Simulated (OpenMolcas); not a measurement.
# Rh³⁺ among point charges: CASSCF levels and susceptibility

Aim: the splitting of the states of Rh³⁺ in the field of 5 point charges, its lowest levels with spin-orbit coupling and its magnetic susceptibility.

Method: state-averaged CASSCF, spin-orbit coupling by RASSI with atomic mean-field integrals. Code: OpenMolcas 26.06.

1 further run of the same task is left out (it didn't finish).

### 1 Starting point

- Species: Rh³⁺ (rhodium, Z = 45, 42 electrons)
- Basis: ANO-RCC-VDZP [6s5p3d1f], 43 functions
- Scalar Hamiltonian: DKH2, point nucleus
- Inactive shells: 1s 2s 2p 3s 3p 3d 4s 4p
- Active space: 6 electrons in 5 orbitals (4d)
- Some configurations of this space: 4d⁶
- Orbitals: optimised for each spin and parity, averaged over all roots

The outer shells:

4d6
```
4d [↑↓][↑ ][↑ ][↑ ][↑ ]
```

The ion sits among 5 point charges of -2 e arranged as a trigonal bipyramid (D3h), 1.81 Å from the ion, with the axial distance 1.629 Å. The active orbitals were held to one l.

Each step is its own input file, run in one work folder so that later steps find the files of earlier ones. Labels, J, g values, rates, χT and fits are worked out afterwards by a script from the matrices that RASSI stores.

### 2 Basis and integrals

a.inp

```
&GATEWAY
Coord
1

Rh 0.0 0.0 0.0
Basis=ANO-RCC-VDZP
Group=NoSym
NoMove
AngMom=0.0 0.0 0.0
AMFI
XField
5 Angstrom 0
1.810000 0.000000 0.000000 -2.000000
-0.905000 1.567506 0.000000 -2.000000
-0.905000 -1.567506 0.000000 -2.000000
0.000000 0.000000 1.629000 -2.000000
0.000000 0.000000 -1.629000 -2.000000
&SEWARD
```

Run with:

```console
$ OMP_NUM_THREADS=1 MOLCAS_MEM=1689 MOLCAS_PROJECT=a pymolcas a.inp > a.log
```

Output:

```text
Basis set label: RH.ANO-RCC...6S5P3D1F.

      Electronic valence basis set:
      ------------------
      Associated Effective Charge  45.000000 au
      Associated Actual Charge     45.000000 au
      Nuclear Model: Point charge

      Shell  nPrim  nBasis  Cartesian Spherical Contaminant
         s      21       6        X
         p      18       5        X
         d      13       3                 X
         f       6       1                 X
                  Relativistic Douglas-Kroll-Hess integrals:
                    - DKH order of Hamiltonian: 2
                    - DKH order of Properties : 0
                  Atomic mean-field integrals
```

### 3 Reference wave functions, quintets, 5 roots

a.inp

```
&RASSCF
FileOrb=start.orb
Symmetry=1
Spin=5
nActEl=6 0 0
Inactive=18
Ras2=5
CIRoot=5 5 1
SDav=5
CIMx=300
Iter=120 100
PrWF=0.3
OrbListing=Nothing
MaxOrb=0
SupSym
1
15 10 11 12 13 14 19 20 21 22 23 32 33 34 35 36
>>> COPY $Project.JobIph JOB001
```

start.orb holds the contracted functions of the basis, ordered by shell, or the orbitals of the step before.

Output, cut to the lines that bear on the results:

```text
[...]
      Number of active orbitals                  5
[...]
      Spin quantum number                      2.0
[...]
      Active orbitals                            5
[...]
      Number of CSFs                             5
      Number of root(s) required                 5
[...]
      Convergence after  8 iterations
[...]
      Natural orbitals and occupation numbers for root  1
      sym 1:   2.000000   1.000000   1.000000   1.000000   1.000000
      Natural orbitals and occupation numbers for root  2
      sym 1:   1.000000   2.000000   1.000000   1.000000   1.000000
      Natural orbitals and occupation numbers for root  3
      sym 1:   1.000000   2.000000   1.000000   1.000000   1.000000
::    RASSCF root number  1 Total energy:  -4787.75647346
::    RASSCF root number  2 Total energy:  -4787.75647346
::    RASSCF root number  3 Total energy:  -4787.74387300
::    RASSCF root number  4 Total energy:  -4787.74387300
::    RASSCF root number  5 Total energy:  -4787.64411859
```

### 4 Reference wave functions, triplets, 45 roots

a.inp

```
&RASSCF
FileOrb=start.orb
Symmetry=1
Spin=3
nActEl=6 0 0
Inactive=18
Ras2=5
CIRoot=45 45 1
SDav=45
CIMx=300
Iter=120 100
PrWF=0.3
OrbListing=Nothing
MaxOrb=0
SupSym
1
15 10 11 12 13 14 19 20 21 22 23 32 33 34 35 36
>>> COPY $Project.JobIph JOB002
```

Run with:

```console
$ OMP_NUM_THREADS=1 MOLCAS_MEM=1689 MOLCAS_PROJECT=a pymolcas a.inp > a.log
```

Output, cut to the lines that bear on the results:

```text
[...]
      Number of active orbitals                  5
[...]
      Spin quantum number                      1.0
[...]
      Active orbitals                            5
[...]
      Number of CSFs                            45
      Number of root(s) required                45
[...]
      Convergence after  7 iterations
[...]
      Natural orbitals and occupation numbers for root  1
      sym 1:   1.864906   1.864906   0.027376   1.121405   1.121405
      Natural orbitals and occupation numbers for root  2
      sym 1:   1.478111   1.492804   0.058171   1.492804   1.478111
      Natural orbitals and occupation numbers for root  3
      sym 1:   1.478111   1.492804   0.058171   1.492804   1.478111
::    RASSCF root number  1 Total energy:  -4787.73822706
::    RASSCF root number  2 Total energy:  -4787.73447608
::    RASSCF root number  3 Total energy:  -4787.73447608
[...]
::    RASSCF root number 27 Total energy:  -4787.57130098
::    RASSCF root number 28 Total energy:  -4787.57130098
::    RASSCF root number 29 Total energy:  -4787.56759596
::    RASSCF root number 30 Total energy:  -4787.56759596
```

### 5 Reference wave functions, singlets, 50 roots

a.inp

```
&RASSCF
FileOrb=start.orb
Symmetry=1
Spin=1
nActEl=6 0 0
Inactive=18
Ras2=5
CIRoot=50 50 1
SDav=50
CIMx=300
Iter=120 100
PrWF=0.3
OrbListing=Nothing
MaxOrb=0
SupSym
1
15 10 11 12 13 14 19 20 21 22 23 32 33 34 35 36
>>> COPY $Project.JobIph JOB003
```

Output, cut to the lines that bear on the results:

```text
[...]
      Number of active orbitals                  5
[...]
      Spin quantum number                      0.0
[...]
      Active orbitals                            5
[...]
      Number of CSFs                            50
      Number of root(s) required                50
[...]
      Convergence after  7 iterations
[...]
      Natural orbitals and occupation numbers for root  1
      sym 1:   1.003987   1.982246   1.982246   1.003986   0.027535
      Natural orbitals and occupation numbers for root  2
      sym 1:   1.003987   1.982246   1.982246   1.003986   0.027535
      Natural orbitals and occupation numbers for root  3
      sym 1:   1.196201   1.775901   1.775901   1.196201   0.055796
::    RASSCF root number  1 Total energy:  -4787.69563861
::    RASSCF root number  2 Total energy:  -4787.69563861
::    RASSCF root number  3 Total energy:  -4787.69119612
[...]
::    RASSCF root number 27 Total energy:  -4787.52337131
::    RASSCF root number 28 Total energy:  -4787.52091447
::    RASSCF root number 29 Total energy:  -4787.52091447
::    RASSCF root number 30 Total energy:  -4787.52055277
```

### 6 RASSI: spin-orbit coupling between the states

a.inp

```
&RASSI
NrOfJobIphs=3 5 45 50
1 2 3 4 5
1 2 3 4 5 6 7 8 9 10 11 12 13 14 15 16 17 18 19 20 21 22 23 24 25 26 27
28 29 30 31 32 33 34 35 36 37 38 39 40 41 42 43 44 45
1 2 3 4 5 6 7 8 9 10 11 12 13 14 15 16 17 18 19 20 21 22 23 24 25 26 27
28 29 30 31 32 33 34 35 36 37 38 39 40 41 42 43 44 45 46 47 48 49 50
IphNames
JOB001
JOB002
JOB003
EJob
SpinOrbit
DIPRint=1.0
SOCoupling=1000.0
Subsets=2
Property=9
'ANGMOM' 1 'ANGMOM' 2 'ANGMOM' 3 'MLTPL  1' 1 'MLTPL  1' 2 'MLTPL  1' 3
'AMFI' 1 'AMFI' 2 'AMFI' 3
SOProperty=3
'ANGMOM' 1 'ANGMOM' 2 'ANGMOM' 3
```

Output, cut to the lines that bear on the results:

```text
SPIN-FREE ENERGIES:
  (Shifted by EMIN (a.u.) =      -4787.7564734592)
 SF State       Relative EMIN(au)   Rel lowest level(eV)    D:o, cm**(-1)      L_eff
     1             0.0000000000        0.0000000000              0.0000         2.0
     2             0.0000000014        0.0000000381              0.0003         2.0
     3             0.0126004601        0.3428759866           2765.4813         2.0
     4             0.0126004601        0.3428759866           2765.4813         2.0
     6             0.0182464030        0.4965099194           4004.6226         3.8
     7             0.0219973841        0.5985793150           4827.8678         3.9
     8             0.0219973841        0.5985793150           4827.8678         3.9
     9             0.0357776676        0.9735599316           7852.2904         3.8
    10             0.0357776676        0.9735599316           7852.2904         3.8
    51             0.0608348533        1.6554006910          13351.7070         5.2
[...]
Eigenvalues of complex Hamiltonian:
   -----------------------------------
  (Shifted by EMIN (a.u.) =      -4787.7564734592)
 SO State       Relative EMIN(au)   Rel lowest level(eV)    D:o, cm**(-1)     J-value
     1            -0.0102893880        0.0000000000              0.0000         1.7
     2            -0.0102893880        0.0000000000              0.0000         1.7
     3            -0.0059833079        0.1171744090            945.0753         2.5
     4            -0.0059833079        0.1171744090            945.0753         2.5
     5            -0.0027145127        0.2061228558           1662.4929         2.9
     6            -0.0027145115        0.2061228900           1662.4932         2.9
     7            -0.0002616211        0.2728694387           2200.8404         2.9
     8            -0.0002616211        0.2728694381           2200.8404         2.9
     9             0.0010995444        0.3099086367           2499.5817         3.0
    10             0.0030104334        0.3619065771           2918.9734         2.1
    11             0.0077778455        0.4916344698           3965.2994         2.9
[...]
```

These steps: 24 s of run time, 1 thread, shared host.

States without spin-orbit coupling:

```
  state  degeneracy  E (cm-1)  free-ion L (%)
     5E           2         0         D (100)
     5E           2      2765         D (100)
    3A2           1      4005          H (52)
triplet           2      4828          F (40)
     3E           2      7852          H (49)
     1E           2     13352          I (56)
    1A1           1     14327          G (62)
     1E           2     16274          G (36)
    3A2           1     16867          F (74)
singlet           2     19024          I (76)
     3E           2     20051          H (72)
     3E           2     20734          G (51)
     3E           2     21523         H (100)
     3E           2     22755          H (41)
     3E           2     24129          F (73)
     1E           2     24151          I (55)
    5A1           1     24659         D (100)
    3A2           1     24902          P (70)
     3E           2     24958          G (48)
    3A1           1     25974          G (56)
triplet           2     26205          G (52)
     3E           2     26667          G (43)
    1A1           1     29509          S (35)
     3E           2     30971          D (42)
```

With spin-orbit coupling:

| E (cm-1) | Degeneracy | Label | 2S+1 | g |
| --- | --- | --- | --- | --- |
| 0.0 | 2 | E | 5 | 0.00 0.00 11.74 |
| 945.1 | 2 |  | 5 | 0.00 0.00 8.02 |
| 1662 | 2 | E | 5 | 0.00 0.00 4.18 |
| 2201 | 2 | E | 5 | 0.00 0.00 0.46 |
| 2500 | 1 | A1 | 5 |  |
| 2919 | 1 | A2 | 5 |  |
| 3965 | 2 | E | 5 | 0.00 0.00 4.41 |
| 4086 | 1 | A1 | 5 |  |
| 4299 | 2 |  | 5 | 0.00 0.00 9.86 |
| 4594 | 2 | E | 5 | 0.00 0.00 5.83 |
| 4967 | 2 | E | 5 | 0.00 0.00 2.28 |
| 5271 | 1 | A2 | 5 |  |
| 5414 | 2 | E | 3 | 0.00 0.00 10.20 |
| 6421 | 1 | A1 | 3 |  |
| 7097 | 2 | E | 3 | 0.00 0.00 4.59 |
| 7195 | 2 |  | 3 | 0.00 0.00 6.11 |
| 8885 | 2 | E | 3 | 0.00 0.00 2.27 |
| 9343 | 2 | E | 3 | 0.00 0.00 5.74 |
| 10276 | 2 | E | 3 | 0.00 0.00 2.26 |
| 11181 | 1 | A2 | 3 |  |
| 11208 | 1 | A1 | 3 |  |
| 15384 | 2 | E | 1 | 0.00 0.00 8.00 |
| 16890 | 1 | A1 | 1 |  |
| 17281 | 2 | E | 1 | 0.00 0.00 2.77 |

The table of states holds 24 of 58 computed; the rest, higher up, is left out. Labels of spin-orbit levels are those of the rotation subgroup (D3 for D3h). Principal g values are given for doublets only; a zero marks a field direction without first-order Zeeman splitting.

Powder χT (cm³ K/mol): 4.31 at 2 K, 4.32 at 5 K, 4.32 at 10 K, 4.34 at 20 K, 4.39 at 50 K, 4.47 at 100 K, 4.56 at 150 K, 4.64 at 200 K, 4.71 at 250 K, 4.78 at 300 K.

### 7 Summary of results

| quantity | value |
| --- | --- |
| method | CASSCF |
| spin-free ground state | 5E, 2-fold in its orbital part |
| first state of the same spin within the active space | 5E at 2770 cm⁻¹ |
| lowest level | 2-fold E, g = 0.00, 0.00, 11.74 |
| next level | 945.1 cm⁻¹ |
| χT at 300 K | 4.78 cm³ K/mol |
| effective moment at 300 K | 6.18 μB |

What this shows: The spin-free ground state (5E) comes to 100 % from free-ion D terms and keeps the highest spin of the shell. χT at 300 K is 4.78, against 3.01 cm³ K/mol for the spin alone, so orbital moment adds to it. An active space of the d shell alone favours high spin; real ions in strong fields can be low spin. The field of point charges can differ much from that of real complexes. With metal d orbitals alone active, the gaps between spin states are rough; where two lie within a few thousand cm-1, their order is open. This is an electrostatic model: the charges have no orbitals.

Time and hardware: the OpenMolcas run behind this took 24 s on one thread (processor not recorded).
